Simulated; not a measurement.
# Si₂H₅O₂ radical: a spread of methods and bases

Aim: run Si₂H₅O₂ radical under a spread of inputs, and see what each costs and gives.

Computed with an electronic-structure code, Gaussian basis. Level: the settings change from run to run.

## 1. The molecule

The structure was relaxed beforehand with PBE0-D4 in a triple-zeta def2 set.

SMILES `O[Si](O)[SiH3]`, 9 atoms, charge 0, spin multiplicity 2.

Atoms are counted from 1 here; the program's logs count them from 0.

Bond lengths: O1–Si2 1.659 Å, O1–H5 0.959 Å, Si2–O3 1.645 Å, Si2–Si4 2.364 Å, O3–H6 0.960 Å, Si4–H7 1.489 Å, Si4–H8 1.487 Å, Si4–H9 1.490 Å. Angles: Si2–O1–H5 116.8°, O1–Si2–O3 105.6°, O1–Si2–Si4 113.7°, O3–Si2–Si4 106.6°, Si2–O3–H6 117.0°, Si2–Si4–H7 107.2°, Si2–Si4–H8 108.6°, Si2–Si4–H9 114.2°, H7–Si4–H8 108.5°, H7–Si4–H9 108.8°, H8–Si4–H9 109.3°.

## 2. r2SCANh/aug-pcseg-2

This run has charge -1, multiplicity 1, D3(BJ) with three-body dispersion.

in.yaml

```yaml
crystal:
  periodic: [false, false, false]
  atoms:
    - {symbol: O, position_ang: [-1.122134, 1.622444, -0.267443]}
    - {symbol: Si, position_ang: [0.024057, 0.532226, -0.765759]}
    - {symbol: O, position_ang: [1.473202, 1.273789, -0.525774]}
    - {symbol: Si, position_ang: [0.064324, -1.456452, 0.512112]}
    - {symbol: H, position_ang: [-2.020295, 1.474247, -0.569142]}
    - {symbol: H, position_ang: [1.506237, 2.222275, -0.670995]}
    - {symbol: H, position_ang: [-1.268565, -2.103319, 0.362570]}
    - {symbol: H, position_ang: [1.095634, -2.364984, -0.054868]}
    - {symbol: H, position_ang: [0.336142, -1.246525, 1.962198]}
basis:
  gaussian: {orbitals: aug-pcseg-2}
total_charge: -1
hamiltonian: {xc: {name: r2SCANh}, dispersion: d3bjatm}
output: {forces: true}
```

The run is started by

```sh
dft run in.yaml --threads 4 --pin off --events-out ev --progress --plain --max-ram 10444MiB
```

Log:

```text
Functional definition: r2SCANh
  name "r2SCANh"
  cite "Bursch, Neugebauer, Ehlert & Grimme, J. Chem. Phys. 156, 134105 (2022) doi:10.1063/5.0086040"
  cite "Furness, Kaplan, Ning, Perdew & Sun, J. Phys. Chem. Lett. 11, 8208 (2020) doi:10.1021/acs.jpclett.0c02405"
  cite "Furness, Kaplan, Ning, Perdew & Sun, J. Phys. Chem. Lett. 11, 9248 (2020) doi:10.1021/acs.jpclett.0c03077"
  parent r2scan
  parameter a = 0.1
  parameter k0 = 0.174
  parameter k1 = 0.065
  parameter a1 = 4.9479
  exchange = (1 - a)*r2scan_x(k0 = k0, k1 = k1, a1 = a1) + a*exact_x
  correlation = r2scan_c
1365 factors; their error is unknown
mean field evaluation 1: about -19928.1159 eV, gradient 4.2e1 eV
mean field evaluation 2: about -19920.6554 eV, gradient 7.4e1 eV
mean field evaluation 4: about -19931.3338 eV, gradient 3.7e0 eV
mean field evaluation 8: about -19931.3725 eV, gradient 1.7e-1 eV
mean field evaluation 16: about -19931.3889 eV, gradient 4.4e-4 eV
mean field -19931.38887681 eV, -732.4650312422 hartree, gradient 5.2e-5 eV, S^2 0.000000; 1 other end points of the search recorded, 0 dependent functions left out
the calculation of the forces begins
reference -19931.38889323 eV, -732.4650318457 hartree; 25, 25 occupied and 282, 282 virtual orbitals, 1365 factors
Total energy: -19931.44459187 eV, -732.4670787327 hartree
Atom 0 at    -1.122134     1.622444    -0.267443 Å, force    -0.746125     0.976156     1.189797 eV/Å
Atom 1 at     0.024057     0.532226    -0.765759 Å, force    -0.789221    -1.451176    -2.742018 eV/Å
Atom 2 at     1.473202     1.273789    -0.525774 Å, force     1.082507     0.905193     0.862921 eV/Å
Atom 3 at     0.064324    -1.456452     0.512112 Å, force     0.092467     0.799848     0.156595 eV/Å
Atom 4 at    -2.020295     1.474247    -0.569142 Å, force     0.445485    -0.126358    -0.125125 eV/Å
Atom 5 at     1.506237     2.222275    -0.670995 Å, force    -0.148841    -0.318104    -0.049374 eV/Å
Atom 6 at    -1.268565    -2.103319     0.362570 Å, force    -0.025203    -0.124160     0.068337 eV/Å
Atom 7 at     1.095634    -2.364984    -0.054868 Å, force     0.028952    -0.153564     0.064067 eV/Å
Atom 8 at     0.336142    -1.246525     1.962198 Å, force     0.059981    -0.507834     0.574802 eV/Å
Dipole moment:     0.028397     0.459876     0.568749 e Å
```

Run time: 12 s. Hardware: 4 threads of Arm Neoverse V2, shared host; peak memory 1.1 GiB.

Largest force 3.201 eV/Å.

## 3. r2SCAN/aug-cc-pVTZ

This run has multiplicity 4, a point charge of 1.00 e beside it, D3(BJ) with three-body dispersion.

Edit in.yaml of step 2 so:

```diff
@@ -13,5 +13,5 @@
 basis:
-  gaussian: {orbitals: aug-pcseg-2}
-total_charge: -1
-hamiltonian: {xc: {name: r2SCANh}, dispersion: d3bjatm}
+  gaussian: {orbitals: aug-cc-pVTZ, point_charges: [{charge: 1.00, position_ang: [5.072, 0.895, 0.108]}]}
+magnetization: {spin_polarized: true, initial_magnetization: 3}
+hamiltonian: {xc: {name: r2SCAN}, dispersion: d3bjatm}
 output: {forces: true}
```

Same command.

Log:

```text
Functional definition: r2SCAN
  name "r2SCAN"
  cite "Furness, Kaplan, Ning, Perdew & Sun, J. Phys. Chem. Lett. 11, 8208 (2020) doi:10.1021/acs.jpclett.0c02405"
  cite "Furness, Kaplan, Ning, Perdew & Sun, J. Phys. Chem. Lett. 11, 9248 (2020) doi:10.1021/acs.jpclett.0c03077"
  parent r2scan
  parameter k0 = 0.174
  parameter k1 = 0.065
  parameter a1 = 4.9479
  exchange = r2scan_x(k0 = k0, k1 = k1, a1 = a1)
  correlation = r2scan_c
1426 factors; their error is unknown
mean field evaluation 1: about -19914.9312 eV, gradient 5.8e1 eV
mean field evaluation 2: about -19823.4521 eV, gradient 1.4e2 eV
mean field evaluation 4: about -19913.1641 eV, gradient 4.1e1 eV
mean field evaluation 8: about -19926.5197 eV, gradient 2.4e0 eV
mean field evaluation 16: about -19926.5271 eV, gradient 8.3e-2 eV
mean field evaluation 32: about -19926.5272 eV, gradient 3.3e-5 eV
mean field evaluation 64: about -19923.6215 eV, gradient 4.8e0 eV
a density is far from that of the atoms, so the factors are made again for it
1851 factors; integrals over basis functions are off by at most 1.5e-3 eV
mean field -19926.52674729 eV, -732.2863512779 hartree, gradient 4.0e-5 eV, S^2 3.759280; 0 other end points of the search recorded, 0 dependent functions left out
the calculation of the forces begins
reference -19926.52682557 eV, -732.2863541547 hartree; 26, 23 occupied and 281, 284 virtual orbitals, 1851 factors
Total energy: -19926.57858889 eV, -732.2882564217 hartree
Atom 0 at    -1.122134     1.622444    -0.267443 Å, force     0.077802    -0.707462     0.503482 eV/Å
Atom 1 at     0.024057     0.532226    -0.765759 Å, force     0.848534     1.986863    -1.691685 eV/Å
Atom 2 at     1.473202     1.273789    -0.525774 Å, force     1.048377    -1.459718     0.190130 eV/Å
Atom 3 at     0.064324    -1.456452     0.512112 Å, force     0.189713    -1.498828     2.301135 eV/Å
Atom 4 at    -2.020295     1.474247    -0.569142 Å, force    -0.519813     0.131042    -0.147870 eV/Å
Atom 5 at     1.506237     2.222275    -0.670995 Å, force     0.218583     0.515807     0.085083 eV/Å
Atom 6 at    -1.268565    -2.103319     0.362570 Å, force    -0.369244     0.386379    -0.283999 eV/Å
Atom 7 at     1.095634    -2.364984    -0.054868 Å, force     0.319565     0.412669    -0.509831 eV/Å
Atom 8 at     0.336142    -1.246525     1.962198 Å, force    -0.020843     0.095702    -0.179899 eV/Å
Dipole moment:    -3.515985    -0.787147    -0.246810 e Å
```

Wall time 47 s (4 threads of Arm Neoverse V2, shared host); peak memory 1.4 GiB.

Largest force 2.753 eV/Å, dipole 17.35 D, ⟨S²⟩ 3.759.

## 4. PBEsol/aug-pcseg-2

This run has charge +1, multiplicity 1, atoms shaken by 0.08 Å, D3(BJ) with three-body dispersion.

in.yaml

```yaml
crystal:
  periodic: [false, false, false]
  atoms:
    - {symbol: O, position_ang: [-1.177517, 1.709881, -0.255608]}
    - {symbol: Si, position_ang: [0.025802, 0.574889, -0.772428]}
    - {symbol: O, position_ang: [1.661303, 1.206928, -0.338881]}
    - {symbol: Si, position_ang: [0.091802, -1.494681, 0.533768]}
    - {symbol: H, position_ang: [-2.016811, 1.423716, -0.659290]}
    - {symbol: H, position_ang: [1.505905, 2.161485, -0.684249]}
    - {symbol: H, position_ang: [-1.326145, -2.175380, 0.289851]}
    - {symbol: H, position_ang: [1.257923, -2.338644, 0.053579]}
    - {symbol: H, position_ang: [0.445997, -1.140583, 1.882298]}
basis:
  gaussian: {orbitals: aug-pcseg-2}
total_charge: 1
hamiltonian: {xc: {name: PBEsol}, dispersion: d3bjatm}
```

The command is unchanged.

Log:

```text
Functional definition: PBEsol
  name "PBEsol"
  cite "Perdew et al., Phys. Rev. Lett. 100, 136406 (2008) doi:10.1103/PhysRevLett.100.136406"
  cite "Perdew, Burke & Ernzerhof, Phys. Rev. Lett. 77, 3865 (1996) doi:10.1103/PhysRevLett.77.3865"
  parent pbesol
  exchange = pbesol_x
  correlation = pbesol_c
1365 factors; their error is unknown
mean field evaluation 1: about -19845.6975 eV, gradient 1.2e2 eV
mean field evaluation 2: about -19613.1290 eV, gradient 2.9e2 eV
mean field evaluation 4: about -19861.3946 eV, gradient 6.3e1 eV
mean field evaluation 8: about -19870.8848 eV, gradient 9.9e-1 eV
mean field evaluation 16: about -19870.8569 eV, gradient 3.9e-4 eV
mean field -19870.85689339 eV, -730.2405218815 hartree, gradient 4.4e-5 eV, S^2 0.000000; 0 other end points of the search recorded, 0 dependent functions left out
reference -19870.85695870 eV, -730.2405242815 hartree; 24, 24 occupied and 283, 283 virtual orbitals, 1365 factors
Total energy: -19870.93610822 eV, -730.2434329730 hartree
```

It took 2.8 s on 4 threads of Arm Neoverse V2, shared host; peak memory 0.46 GiB.

## 5. B3LYP5/cc-pVTZ

in.yaml

```yaml
crystal:
  periodic: [false, false, false]
  atoms:
    - {symbol: O, position_ang: [-1.122134, 1.622444, -0.267443]}
    - {symbol: Si, position_ang: [0.024057, 0.532226, -0.765759]}
    - {symbol: O, position_ang: [1.473202, 1.273789, -0.525774]}
    - {symbol: Si, position_ang: [0.064324, -1.456452, 0.512112]}
    - {symbol: H, position_ang: [-2.020295, 1.474247, -0.569142]}
    - {symbol: H, position_ang: [1.506237, 2.222275, -0.670995]}
    - {symbol: H, position_ang: [-1.268565, -2.103319, 0.362570]}
    - {symbol: H, position_ang: [1.095634, -2.364984, -0.054868]}
    - {symbol: H, position_ang: [0.336142, -1.246525, 1.962198]}
basis:
  gaussian: {orbitals: cc-pVTZ}
magnetization: {spin_polarized: true, initial_magnetization: 1}
hamiltonian: {xc: {name: B3LYP5}}
```

Same command.

Log:

```text
Functional definition: B3LYP5
  name "B3LYP5"
  cite "Stephens, Devlin, Chabalowski & Frisch, J. Phys. Chem. 98, 11623 (1994) doi:10.1021/j100096a001"
  cite "Becke, Phys. Rev. A 38, 3098 (1988) doi:10.1103/PhysRevA.38.3098"
  cite "Lee, Yang & Parr, Phys. Rev. B 37, 785 (1988) doi:10.1103/PhysRevB.37.785"
  cite "Vosko, Wilk & Nusair, Can. J. Phys. 58, 1200 (1980) doi:10.1139/p80-159"
  parameter a0 = 0.2
  parameter ax = 0.72
  parameter ac = 0.81
  exchange = (1 - a0 - ax)*slater_x + ax*b88_x + a0*exact_x
  correlation = (1 - ac)*vwn5_c + ac*lyp_c
1202 factors; their error is unknown
mean field evaluation 1: about -19920.8194 eV, gradient 5.5e1 eV
mean field evaluation 2: about -19894.5830 eV, gradient 9.9e1 eV
mean field evaluation 4: about -19930.2386 eV, gradient 2.5e0 eV
mean field evaluation 8: about -19930.3080 eV, gradient 1.7e-1 eV
mean field evaluation 16: about -19930.3081 eV, gradient 7.6e-5 eV
mean field -19930.30811554 eV, -732.4253139980 hartree, gradient 7.6e-5 eV, S^2 0.753414; 0 other end points of the search recorded, 0 dependent functions left out
reference -19930.30838481 eV, -732.4253238935 hartree; 25, 24 occupied and 173, 174 virtual orbitals, 1202 factors
Total energy: -19930.30838481 eV, -732.4253238935 hartree
```

Run time: 2.8 s. Hardware: 4 threads of Arm Neoverse V2, shared host; peak memory 0.54 GiB.

⟨S²⟩ 0.753.

## 6. SPW92/6-31G

Options: a point charge of -1.00 e beside it, high accuracy.

Edit in.yaml of step 5 so:

```diff
@@ -13,4 +13,6 @@
 basis:
-  gaussian: {orbitals: cc-pVTZ}
+  gaussian: {orbitals: 6-31G, point_charges: [{charge: -1.00, position_ang: [6.100, -0.372, -0.829]}]}
 magnetization: {spin_polarized: true, initial_magnetization: 1}
-hamiltonian: {xc: {name: B3LYP5}}
+hamiltonian: {xc: {name: SPW92}}
+accuracy: high
+output: {forces: true}
```

The command is unchanged.

Log:

```text
Functional definition: SPW92
  name "SPW92"
  cite "Dirac, Proc. Camb. Phil. Soc. 26, 376 (1930) doi:10.1017/S0305004100016108"
  cite "Slater, Phys. Rev. 81, 385 (1951) doi:10.1103/PhysRev.81.385"
  cite "Perdew & Wang, Phys. Rev. B 45, 13244 (1992) doi:10.1103/PhysRevB.45.13244"
  exchange = slater_x
  correlation = pw_c
1271 factors; integrals over basis functions are off by at most 4.2e-9 eV
mean field evaluation 1: about -19823.4366 eV, gradient 5.3e1 eV
mean field evaluation 2: about -19764.6595 eV, gradient 1.2e2 eV
mean field evaluation 4: about -19832.5346 eV, gradient 1.4e1 eV
mean field evaluation 8: about -19833.3445 eV, gradient 2.0e-1 eV
mean field evaluation 16: about -19833.3447 eV, gradient 2.8e-5 eV
mean field -19833.34472320 eV, -728.8619750537 hartree, gradient 3.5e-8 eV, S^2 0.750592; 0 other end points of the search recorded, 0 dependent functions left out
the calculation of the forces begins
reference -19833.34472694 eV, -728.8619751912 hartree; 25, 24 occupied and 29, 30 virtual orbitals, 1271 factors
Total energy: -19833.34472694 eV, -728.8619751912 hartree
Atom 0 at    -1.122134     1.622444    -0.267443 Å, force    -0.855433     1.651805     0.987377 eV/Å
Atom 1 at     0.024057     0.532226    -0.765759 Å, force     0.036840    -3.067683    -1.218182 eV/Å
Atom 2 at     1.473202     1.273789    -0.525774 Å, force     1.283248     0.107063     0.478976 eV/Å
Atom 3 at     0.064324    -1.456452     0.512112 Å, force     0.260446     0.326075    -0.198083 eV/Å
Atom 4 at    -2.020295     1.474247    -0.569142 Å, force    -1.248810     0.131186    -0.209251 eV/Å
Atom 5 at     1.506237     2.222275    -0.670995 Å, force     0.665241     1.271232    -0.108789 eV/Å
Atom 6 at    -1.268565    -2.103319     0.362570 Å, force    -0.513190    -0.227780    -0.038052 eV/Å
Atom 7 at     1.095634    -2.364984    -0.054868 Å, force     0.275347    -0.257876    -0.167108 eV/Å
Atom 8 at     0.336142    -1.246525     1.962198 Å, force     0.042925     0.074754     0.486347 eV/Å
Dipole moment:    -0.177042     0.140010    -0.216237 e Å
```

Wall time 1.4 s (4 threads of Arm Neoverse V2, shared host).

Largest force 3.301 eV/Å, dipole 1.50 D, ⟨S²⟩ 0.751.

(Continued in part 2 of 2.)
